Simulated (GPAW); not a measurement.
Write an ASE script for GPAW 26.7.0 that does the following.

```
Task                : equation of state
Functional          : r2SCAN
Dispersion          : D3(BJ)
Potentials or basis : GPAW PAW data sets (gpaw-data 1.2.1)
Cutoff              : 800 eV
Basis               : pw
k mesh              : 8 × 8 × 8
Occupations         : fermi-dirac, width 0.05 eV
Spin                : no spin polarisation
Maxiter             : 150
Eos scales          : [0.94, 0.96, 0.98, 1.0, 1.02, 1.04, 1.06]
```

The system is HfB.

```
CELL_PARAMETERS angstrom
0.00000 2.31000 2.31000
2.31000 0.00000 2.31000
2.31000 2.31000 0.00000
ATOMIC_POSITIONS crystal
Hf 0.50000 0.50000 0.50000
B 0.00000 0.00000 0.00000
```

The input as run:

run.py

```python
from ase import Atoms
from ase.calculators.mixing import SumCalculator
from ase.eos import EquationOfState
from ase.io import Trajectory
from ase.units import GPa
from dftd3.ase import DFTD3
from gpaw import GPAW, PW

atoms = Atoms(['Hf', 'B'],
              cell=[[0.0, 2.31, 2.31],
                    [2.31, 0.0, 2.31],
                    [2.31, 2.31, 0.0]],
              scaled_positions=[[0.5, 0.5, 0.5],
                                [0.0, 0.0, 0.0]],
              pbc=True)

traj = Trajectory('eos.traj', 'w')
volumes, energies = [], []
for x in [0.94, 0.96, 0.98, 1.0, 1.02, 1.04, 1.06]:
    a = atoms.copy()
    a.set_cell(atoms.cell * x**(1 / 3), scale_atoms=True)
    calc = GPAW(mode=PW(800),
                xc='MGGA_X_R2SCAN+MGGA_C_R2SCAN',
                kpts={'size': (8, 8, 8), 'gamma': True},
                occupations={'name': 'fermi-dirac', 'width': 0.05},
                nbands=17,
                convergence={'density': 1e-05, 'energy': 1e-05},
                maxiter=150,
                txt=f'eos-{x:.2f}.txt')
    a.calc = SumCalculator([calc, DFTD3(method='r2scan', damping='d3bj')])
    energies.append(a.get_potential_energy())
    volumes.append(a.get_volume())
    p = -a.get_stress()[:3].mean() / GPa
    calc.write(f'eos-{x:.2f}.gpw')
    traj.write(a)
    print(f'{x:.2f} {volumes[-1]:10.4f} A^3 {energies[-1]:14.6f} eV {p:9.3f} GPa', flush=True)

v0, e0, B = EquationOfState(volumes, energies, eos='birchmurnaghan').fit()
print(f'V0 = {v0:.4f} A^3, E0 = {e0:.6f} eV, B0 = {B / GPa:.2f} GPa')
```

Potentials or basis: GPAW PAW data sets (gpaw-data 1.2.1), pw.

Launch:

```console
$ OMP_NUM_THREADS=1 python run.py
```

It gave:

| Item | Value |
| --- | --- |
| Equilibrium volume | 13.99 Å³/atom (rough: see the caveat) |
| Bulk modulus | 182 GPa (rough) |

Caveat: the minimum lies near or beyond the end of the volumes run; the PAW data sets were made with another functional, which shifts forces and pressure a little.

It took 4.2 min on 1 thread of Arm Neoverse V2 (shared host), peak memory 0.88 GiB.
